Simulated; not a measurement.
# N on a two-dimensional sheet of PtS₂: a line through a two-coordinate scan

One line of a two-coordinate grid on N on a two-dimensional sheet of PtS₂ (3 atoms of substrate and one adsorbate in a 1 × 1 cell): height of N4 above the plane of S3 is varied, at position of N4 along the long diagonal of the hexagonal surface cell, from above S3 = 4.09 Å.

The COD entry's cell or inner coordinates are ideal or old and differ from later refinements, so a difference from it is no clean test against experiment.

Computed with an electronic-structure code (DFT PBE+D3(BJ), scalar-relativistic, plane waves, PAW, unless a step's input says otherwise).

27 further runs of the same task are left out: 27 set aside as unsound or not needed.

## (1) The system as given

Symmetry: P3m1, No. 156, trigonal system. Conventional cell: a = 3.541 Å, b = 3.541 Å, c = 19.484 Å, α = 90.00°, β = 90.00°, γ = 120.00°. Around S (site symmetry 3m) lie 3 Pt at 2.39 Å. Around Pt (site symmetry 3m) lie 1 N at 1.49 Å. S (site symmetry 3m) has 3 N at 2.06 Å and 3 Pt at 2.39 Å as nearest neighbours. Around N (site symmetry 3m) lie 1 Pt at 1.49 Å.

Structure file:

```cif
data_structure
_symmetry_space_group_name_H-M 'P 1'
_symmetry_Int_Tables_number 1
_cell_length_a 3.5414
_cell_length_b 3.5414
_cell_length_c 19.4836
_cell_angle_alpha 90.000
_cell_angle_beta 90.000
_cell_angle_gamma 120.000
_cell_volume 211.62
loop_
_atom_site_label
_atom_site_type_symbol
_atom_site_fract_x
_atom_site_fract_y
_atom_site_fract_z
_atom_site_occupancy
S1 S 0.66667 0.33333 0.20530 1
Pt1 Pt 0.00000 0.00000 0.26904 1
S2 S 0.33333 0.66667 0.33277 1
N1 N 0.00000 0.00000 0.34560 1
```

This is the geometry of the first run shown, built on a cell relaxed beforehand with the same method.

## (2) What is varied

Atoms count from 1 in the order of the input.

N is moved along a line over the surface and along the normal, above a rigid substrate.

The axes are (1) position of N4 along the long diagonal of the hexagonal surface cell, from above S3: 9 values from 0.00 to 5.45 Å, periodic; (2) height of N4 above the plane of S3: 8 values from −0.30 to 3.51 Å.

Nothing else is relaxed. Points are written as (first, second).

## (3) Point (4.09 Å, 0.25 Å)

The cell repeats along c, and a dipole correction in the vacuum removes the field between the copies.

input.yaml reads:

```yaml
crystal:
  lattice:
    - [3.5414392908, 0.0, 0.0]
    - [-1.7707196454, 3.0669763918, 0.0]
    - [0.0, 0.0, 19.4835763951]
  atoms:
    - { symbol: S, position: [0.6666666667, 0.3333333333, 0.2053011172] }
    - { symbol: Pt, position: [0.0, 0.0, 0.2690362432] }
    - { symbol: S, position: [0.3333333333, 0.6666666667, 0.3327713693] }
    - { symbol: "N", position: [1.0, 0.0, 0.3456026891], spin: 3.0 }
basis:
  ecutwfc: 420
kpoints:
  mp_grid: { grid: [9, 9, 1] }
hamiltonian:
  xc: pbe
  dispersion: d3bj
scf:
  occupations: { method: gaussian, width: 0.05 }
output:
  forces: true
  eigenvalues: true
  populations: true
magnetization:
  spin_polarized: true
efield:
  axis: 3
  dipole_correction: true
  ramp_width: 0.04
```

Command:

```console
$ dft run input.yaml --threads 1 --pin off --max-ram 3072MiB --backend cpu --events-out ev --progress --plain --runs-dir out
```

What it wrote, shortened:

```text
Warning: RAYON_NUM_THREADS=1 ignored (pool sized by the plan → 1); use --threads N
[...]
Pseudopotentials: kind: paw
Pseudopotential: S, paw, valence charge 6, recommended cutoff 420 eV (normal), S.paw
Pseudopotential: Pt, paw, valence charge 18, recommended cutoff 420 eV (normal), Pt.paw
Pseudopotential: N, paw, valence charge 5, recommended cutoff 420 eV (normal), N.paw
Functional definition: PBE
[...]
Crystal: 4 atoms, lattice volume = 211.621 Å³
Basis set: ecut = 420 eV, 4091 PW (Γ), exchange–correlation on 48×48×270 points (8 copies of the dense FFT grid, shifted against one another)
Bands: 23, of which v1, the nominal top of the filled ones, is band 18 counted from 1 (17 counted from 0)
Symmetry: 6 space group operations
k-points: 12 of 81 (time reversal used)
[...]
Starting moments: Σ|m| = 3 μB on 1 of 4 sites
[...]
SCF iter   1: F=—  HF=-14702.640386 eV  |F-HF|=—  |Δ(HF+E_count)|=         —  Δρ=5.82e-2 (↑4.81e-2 ↓5.82e-2)  dr2=9.39e0  dr2_m=4.01e0  M=0.391 μB ∫|m|=0.422 μB  β_m=0.34  ethr=3.10e-3  p=-0.000 e·Å  D=-1.98e-6 V/Å  ΔV_dip=0.00 eV  dr2_dipole=7.05e-2  V_vac-E_F(+/−)=3.97/3.97 eV  [...]
spin=Collinear: LDOS preconditioning applied to the charge; magnetization (m = ρ↑ − ρ↓) channel mixes plain (no charge-response kernel on spin).
[...]
density mixer auto → broyden: gapped, with few screened modes (density of states about μ 1.23 of a free-electron gas's, 12 screened modes)
[...]
WARN: the starting moments were not kept: the SCF closed with an absolute magnetisation of 4.1e-6 μB, where they sum to 3 μB in size (1 site). That is at most 0.1 of that sum. Measured as dr2_m measures the in/out step, that magnetisation stands 3.4e-12 eV from none, at or under the [...]
this state was not tested for a lower state beside it, because the mixer in use, unlike msr1, does not test its closes by its own steps (another_mixer; see scf.mixing.algorithm and scf.lower_state_search)
SCF converged after 17 iterations
Magnetization: -0.0000 μB (17.5000 up, 17.5000 down)
Absolute magnetization: 0.0000 μB (∫|ρ↑−ρ↓|, with the PAW one-centre terms)
Spin contamination: 0.0000 ħ² per cell (⟨S²⟩ above its minimum at these occupations)
Per-site moments (μB) at R_I (Å): [(1.3616865808827614e-7, 0.986783750303802), (3.113977014303202e-8, 0.6153626316725007), (2.0651506944103966e-7, 0.8496996791772412), (-8.960417552795706e-7, 0.6153626316725007)]
Free energy (F): -14702.300406 eV
[...]
E sigma→0 (E₀):  -14702.298563 eV
Entropy (-TS):   -0.003686 eV (-0.921 meV/atom)
Fermi energy:    -0.141201 eV
Dipole field:    D = 0.025461 V/Å  (p = 0.029777 e·Å, saw-weighted, corrected)
Work function:   Φ+ = 4.7794 eV   Φ− = 5.2754 eV
Levels:          The Fermi level and band energies are counted from a zero that moves with the ramp; work functions are not
[...]
--- Forces (eV/Å), atoms counted from 1 ---
  atom   1  S      0.00000000    -0.00000000    -2.50681901
  atom   2  Pt     0.00000000    -0.00000000   -27.91618217
  atom   3  S      0.00000000     0.00000000     2.78114441
  atom   4  N     -0.00000000    -0.00000000    27.64183514
[...]
--- Band table (eV; the first three rows and the last of 24) ---
[... band rows left out ...]
[...]
--- Löwdin populations: 4 sites ---
  site symbol       q [e]    m [muB]
     0      S      6.3819     0.0000
     1     Pt     16.9768     0.0000
     2      S      5.7820     0.0000
     3      N      5.4308    -0.0000
  spilling = 0.012242 (of n_electrons = 35.000000)
```

Run time: 13 s. Hardware: 1 thread of Intel Xeon 6975P-C (Granite Rapids), shared host; peak memory 0.48 GiB.

From the log: work function 4.78 eV (top face), 5.28 eV (bottom face); dipole along +c 0.030 e·Å per cell.

## (4) Grid point (4.09 Å, 0.81 Å)

input.yaml, as its differences from that of step 3:

```diff
@@ -9,3 +9,3 @@
     - { symbol: S, position: [0.3333333333, 0.6666666667, 0.3327713693] }
-    - { symbol: "N", position: [1.0, 0.0, 0.3456026891], spin: 3.0 }
+    - { symbol: "N", position: [1.0, 0.0, 0.3743448455], spin: 3.0 }
 basis:
```

Command:

```console
$ dft run input.yaml --threads 1 --pin off --max-ram 3072MiB --backend cpu --events-out ev --progress --plain --runs-dir out
```

What it wrote, shortened:

```text
Warning: RAYON_NUM_THREADS=1 ignored (pool sized by the plan → 1); use --threads N
[...]
Pseudopotentials: kind: paw
Pseudopotential: S, paw, valence charge 6, recommended cutoff 420 eV (normal), S.paw
Pseudopotential: Pt, paw, valence charge 18, recommended cutoff 420 eV (normal), Pt.paw
Pseudopotential: N, paw, valence charge 5, recommended cutoff 420 eV (normal), N.paw
Functional definition: PBE
[...]
Crystal: 4 atoms, lattice volume = 211.621 Å³
Basis set: ecut = 420 eV, 4091 PW (Γ), exchange–correlation on 48×48×270 points (8 copies of the dense FFT grid, shifted against one another)
Bands: 23, of which v1, the nominal top of the filled ones, is band 18 counted from 1 (17 counted from 0)
Symmetry: 6 space group operations
k-points: 12 of 81 (time reversal used)
[...]
Starting moments: Σ|m| = 3 μB on 1 of 4 sites
[...]
Free energy (F): -14707.550229 eV
[...]
E sigma→0 (E₀):  -14707.548404 eV
Entropy (-TS):   -0.003651 eV (-0.913 meV/atom)
Fermi energy:    -0.810467 eV
Dipole field:    D = -0.031971 V/Å  (p = -0.037389 e·Å, saw-weighted, corrected)
Work function:   Φ+ = 6.0049 eV   Φ− = 5.3820 eV
Levels:          The Fermi level and band energies are counted from a zero that moves with the ramp; work functions are not
[...]
--- Forces (eV/Å), atoms counted from 1 ---
  atom   1  S      0.00000000    -0.00000000    -0.93622908
  atom   2  Pt     0.00000000    -0.00000000    -1.56788615
  atom   3  S      0.00000000     0.00000000     1.79675531
  atom   4  N      0.00000000    -0.00000000     0.70733629
[...]
--- Band table (eV; the first three rows and the last of 24) ---
[... band rows left out ...]
[...]
--- Löwdin populations: 4 sites ---
  site symbol       q [e]    m [muB]
     0      S      6.2962    -0.2248
     1     Pt     17.2432    -0.0958
     2      S      5.6206    -0.0050
     3      N      5.4874    -0.6307
  spilling = 0.010074 (of n_electrons = 35.000000)
```

It took 11 s on 1 thread of Intel Xeon 6975P-C (Granite Rapids), shared host; peak memory 0.51 GiB.

From the log: work function 6.00 eV (top face), 5.38 eV (bottom face); dipole along +c -0.037 e·Å per cell.

## (5) The run at (4.09 Å, 1.36 Å)

input.yaml, as its differences from that of step 4:

```diff
@@ -9,3 +9,3 @@
     - { symbol: S, position: [0.3333333333, 0.6666666667, 0.3327713693] }
-    - { symbol: "N", position: [1.0, 0.0, 0.3743448455], spin: 3.0 }
+    - { symbol: "N", position: [1.0, 0.0, 0.4025737491], spin: 3.0 }
 basis:
@@ -23,2 +23,6 @@
   populations: true
+  write_density: true
+  write_potential: true
+  elf: true
+  volumetric_format: npy
 magnetization:
```

Command:

```console
$ dft run input.yaml --threads 1 --pin off --max-ram 3072MiB --backend cpu --events-out ev --progress --plain --runs-dir out
```

What it wrote, shortened:

```text
[...]
WARN: The output density's exchange-correlation potential varies sharply where the density is thin. Do not read a vacuum level from v_tot or v_xc, or from such a field of the output density. On a cell that repeats whose density bears no net charge and no dipole along the vacuum's axis use [...]
SCF converged after 12 iterations
Magnetization: 2.9224 μB (18.9612 up, 16.0388 down)
Absolute magnetization: 2.9357 μB (∫|ρ↑−ρ↓|, with the PAW one-centre terms)
Spin contamination: 0.0253 ħ² per cell (⟨S²⟩ above its minimum at these occupations)
Per-site moments (μB) at R_I (Å): [(0.16913879859795383, 0.986783750303802), (0.1979261754086625, 0.986783750303802), (0.10914485002945576, 0.9867837507209998), (2.024767036400108, 1.0129539865780268)]
Free energy (F): -14707.533125 eV
[...]
E sigma→0 (E₀):  -14707.531674 eV
Entropy (-TS):   -0.002903 eV (-0.726 meV/atom)
Fermi energy:    -1.118652 eV
Dipole field:    D = -0.048174 V/Å  (p = -0.056340 e·Å, saw-weighted, corrected)
Work function:   Φ+ = 6.4434 eV   Φ− = 5.5048 eV
Levels:          The Fermi level and band energies are counted from a zero that moves with the ramp; work functions are not
[...]
--- Forces (eV/Å), atoms counted from 1 ---
  atom   1  S      0.00000000    -0.00000000    -0.16743235
  atom   2  Pt     0.00000000     0.00000000    -0.86147070
  atom   3  S     -0.00000000     0.00000000     0.08038888
  atom   4  N      0.00000000    -0.00000000     0.94855190
[...]
--- Band table (eV; the first three rows and the last of 24) ---
  k-point 0 ↑: bands = ["-100.5121", "-54.7561", "-54.7561", "-54.6871", "-17.0615", "-15.2503", "-13.0830", "-7.7190", "-7.7190", "-7.1857", "-5.0506", "-5.0506", "-3.7515", "-3.4474", "-3.4474", "-2.6819", "-1.8997", "-1.8440", "-1.8440", "1.1221", "1.1221", "3.7380", "4.1327"]
[...]
--- Löwdin populations: 4 sites ---
  site symbol       q [e]    m [muB]
     0      S      6.2235     0.2798
     1     Pt     17.3249     0.1864
     2      S      5.9592     0.0772
     3      N      5.2286     2.3498
  spilling = 0.007537 (of n_electrons = 35.000000)
```

It took 11 s on 1 thread of Intel Xeon 6975P-C (Granite Rapids), shared host; peak memory 0.51 GiB.

From the log: work function 6.44 eV (top face), 5.50 eV (bottom face); dipole along +c -0.056 e·Å per cell.

Site by site:

```tsv
atom	moment in the atom's sphere (μB)	Löwdin electrons
S1	0.17	6.22
Pt2	0.20	17.32
S3	0.11	5.96
N4	2.02	5.23
```

The Löwdin counts miss 0.26 of the 35 electrons, which the atomic orbitals do not span, so they are no charges.

Density in a lattice plane of the grid's cell (edges 3.54 and 19.48 Å, at 0.000 of the third edge), which holds Pt and N.

Ten even steps from ' ' (0.00 e/Å³) to '@' (9.25 e/Å³):
```
            
            
            
            
            
            
            
            
            
            
            
--..      ..
            
++..      ..
@@--      --
            
            
            
            
            
```
Columns run along the first of these edges and rows up along the second, over one cell in 6 and 20 even steps from the bottom left corner. Atoms in the plane (fractional): Pt at (0.00, 0.27), N at (0.00, 0.40).

ELF in the same plane.

Values, 12 rows by 6 columns:
```
0.00 0.00 0.00 0.00 0.00 0.00
0.00 0.00 0.00 0.00 0.00 0.00
0.00 0.00 0.00 0.00 0.00 0.00
0.00 0.00 0.00 0.00 0.00 0.00
0.00 0.00 0.00 0.00 0.00 0.00
0.16 0.10 0.01 0.00 0.01 0.10
0.53 0.87 0.36 0.02 0.36 0.87
0.20 0.18 0.49 0.67 0.49 0.18
0.69 0.52 0.27 0.26 0.27 0.52
0.05 0.09 0.48 0.70 0.48 0.09
0.00 0.00 0.02 0.04 0.02 0.00
0.00 0.00 0.00 0.00 0.00 0.00
```
Columns run along the first of these edges and rows up along the second, over one cell in 6 and 12 even steps from the bottom left corner. Atoms in the plane (fractional): Pt at (0.00, 0.27), N at (0.00, 0.40).

Both are smooth fields of the valence electrons: close to the nuclei they are not physical.

Spin density (up less down) in a lattice plane of the grid's cell (edges 3.54 and 19.48 Å, at 0.000 of the third edge), which holds Pt and N.

Ten even steps from ' ' (0.00 e/Å³) to '@' (1.68 e/Å³):
```
            
            
            
            
            
            
            
            
            
            
            
@@--      --
            
            
            
            
            
            
            
            
```
Columns run along the first of these edges and rows up along the second, over one cell in 6 and 20 even steps from the bottom left corner. Atoms in the plane (fractional): Pt at (0.00, 0.27), N at (0.00, 0.40).

Outside the cores ELF peaks at 0.95 beside S, off the lines to its neighbours, 0.8 Å from S; 0.89 beside N, off the lines to its neighbours, 0.7 Å from N; 0.88 in the shell around S, 0.8 Å from S.

## (6) Point (4.09 Å, 1.91 Å)

input.yaml, as its differences from that of step 5:

```diff
@@ -9,3 +9,3 @@
     - { symbol: S, position: [0.3333333333, 0.6666666667, 0.3327713693] }
-    - { symbol: "N", position: [1.0, 0.0, 0.4025737491], spin: 3.0 }
+    - { symbol: "N", position: [1.0, 0.0, 0.4308026527], spin: 3.0 }
 basis:
@@ -23,6 +23,2 @@
   populations: true
-  write_density: true
-  write_potential: true
-  elf: true
-  volumetric_format: npy
 magnetization:
```

Command:

```console
$ dft run input.yaml --threads 1 --pin off --max-ram 3072MiB --backend cpu --events-out ev --progress --plain --runs-dir out
```

What it wrote, shortened:

```text
[...]
this state was not tested for a lower state beside it, because the mixer in use, unlike msr1, does not test its closes by its own steps (another_mixer; see scf.mixing.algorithm and scf.lower_state_search)
SCF converged after 13 iterations
Magnetization: 3.0000 μB (19.0000 up, 16.0000 down)
Absolute magnetization: 3.0129 μB (∫|ρ↑−ρ↓|, with the PAW one-centre terms)
Spin contamination: 0.0076 ħ² per cell (⟨S²⟩ above its minimum at these occupations)
Per-site moments (μB) at R_I (Å): [(0.06960606369857653, 0.986783750303802), (0.0704476975204646, 0.986783750303802), (0.05424355142139806, 0.9867837507209998), (2.5099027201894173, 1.1541671431521754)]
Free energy (F): -14707.886645 eV
[...]
E sigma→0 (E₀):  -14707.886645 eV
Fermi energy:    -1.013827 eV
Dipole field:    D = -0.036381 V/Å  (p = -0.042547 e·Å, saw-weighted, corrected)
Work function:   Φ+ = 6.1878 eV   Φ− = 5.4790 eV
Levels:          The Fermi level and band energies are counted from a zero that moves with the ramp; work functions are not
[...]
--- Forces (eV/Å), atoms counted from 1 ---
  atom   1  S     -0.00000000    -0.00000000    -0.04015841
  atom   2  Pt     0.00000000     0.00000000    -0.13291825
  atom   3  S      0.00000000     0.00000000    -0.10632834
  atom   4  N      0.00000000    -0.00000000     0.27941761
[...]
--- Band table (eV; the first three rows and the last of 24) ---
  k-point 0 ↑: bands = ["-100.4080", "-54.6359", "-54.6359", "-54.5555", "-16.2171", "-15.1017", "-13.5517", "-7.4874", "-7.4874", "-7.1998", "-4.8019", "-4.8019", "-3.6203", "-2.9111", "-2.9111", "-2.7341", "-2.0715", "-2.0715", "-1.8637", "1.3026", "1.3026", "3.7733", "4.1477"]
[...]
--- Löwdin populations: 4 sites ---
  site symbol       q [e]    m [muB]
     0      S      6.2275     0.1183
     1     Pt     17.3220     0.0663
     2      S      6.1134     0.0277
     3      N      5.0966     2.7773
  spilling = 0.006875 (of n_electrons = 35.000000)
```

It took 8.6 s on 1 thread of Intel Xeon 6975P-C (Granite Rapids), shared host; peak memory 0.48 GiB.

This gives gap on the mesh 0.88 eV; ionisation potential 6.63 eV (top face), 5.92 eV (bottom face); electron affinity 5.75 eV (top face), 5.04 eV (bottom face); dipole along +c -0.043 e·Å per cell.

## (7) Point (4.09 Å, 2.31 Å)

input.yaml, as its differences from that of step 6:

```diff
@@ -9,3 +9,3 @@
     - { symbol: S, position: [0.3333333333, 0.6666666667, 0.3327713693] }
-    - { symbol: "N", position: [1.0, 0.0, 0.4308026527], spin: 3.0 }
+    - { symbol: "N", position: [1.0, 0.0, 0.4513327644], spin: 3.0 }
 basis:
```

Command:

```console
$ dft run input.yaml --threads 1 --pin off --max-ram 3072MiB --backend cpu --events-out ev --progress --plain --runs-dir out
```

What it wrote, shortened:

```text
[...]
this state was not tested for a lower state beside it, because the mixer in use, unlike msr1, does not test its closes by its own steps (another_mixer; see scf.mixing.algorithm and scf.lower_state_search)
SCF converged after 11 iterations
Magnetization: 3.0000 μB (19.0000 up, 16.0000 down)
Absolute magnetization: 3.0083 μB (∫|ρ↑−ρ↓|, with the PAW one-centre terms)
Spin contamination: 0.0045 ħ² per cell (⟨S²⟩ above its minimum at these occupations)
Per-site moments (μB) at R_I (Å): [(0.03206150636727764, 0.986783750303802), (0.030425815889927862, 0.986783750303802), (0.0320936337957785, 0.9867837507209998), (2.6967188834289315, 1.272527227212567)]
Free energy (F): -14707.940842 eV
[...]
E sigma→0 (E₀):  -14707.940842 eV
Fermi energy:    -0.886236 eV
Dipole field:    D = -0.028167 V/Å  (p = -0.032941 e·Å, saw-weighted, corrected)
Work function:   Φ+ = 5.9617 eV   Φ− = 5.4129 eV
Levels:          The Fermi level and band energies are counted from a zero that moves with the ramp; work functions are not
[...]
--- Forces (eV/Å), atoms counted from 1 ---
  atom   1  S      0.00000000    -0.00000000    -0.01490187
  atom   2  Pt     0.00000000     0.00000000     0.01180551
  atom   3  S      0.00000000     0.00000000    -0.02753379
  atom   4  N      0.00000000    -0.00000000     0.03055871
[...]
--- Band table (eV; the first three rows and the last of 24) ---
  k-point 0 ↑: bands = ["-100.3493", "-54.5717", "-54.5717", "-54.4913", "-15.9666", "-15.0609", "-13.6248", "-7.3939", "-7.3939", "-7.1272", "-4.7182", "-4.7182", "-3.6981", "-2.8081", "-2.8081", "-2.6414", "-2.0678", "-2.0678", "-1.9824", "1.3994", "1.3994", "3.8053", "4.2266"]
[...]
--- Löwdin populations: 4 sites ---
  site symbol       q [e]    m [muB]
     0      S      6.2284     0.0548
     1     Pt     17.3168     0.0284
     2      S      6.1683     0.0155
     3      N      5.0506     2.8969
  spilling = 0.006742 (of n_electrons = 35.000000)
```

It took 9 s on 1 thread of Intel Xeon 6975P-C (Granite Rapids), shared host; peak memory 0.5 GiB.

This gives gap on the mesh 1.36 eV; ionisation potential 6.64 eV (top face), 6.09 eV (bottom face); electron affinity 5.28 eV (top face), 4.73 eV (bottom face); dipole along +c -0.033 e·Å per cell.

(Continued in part 2 of 2.)
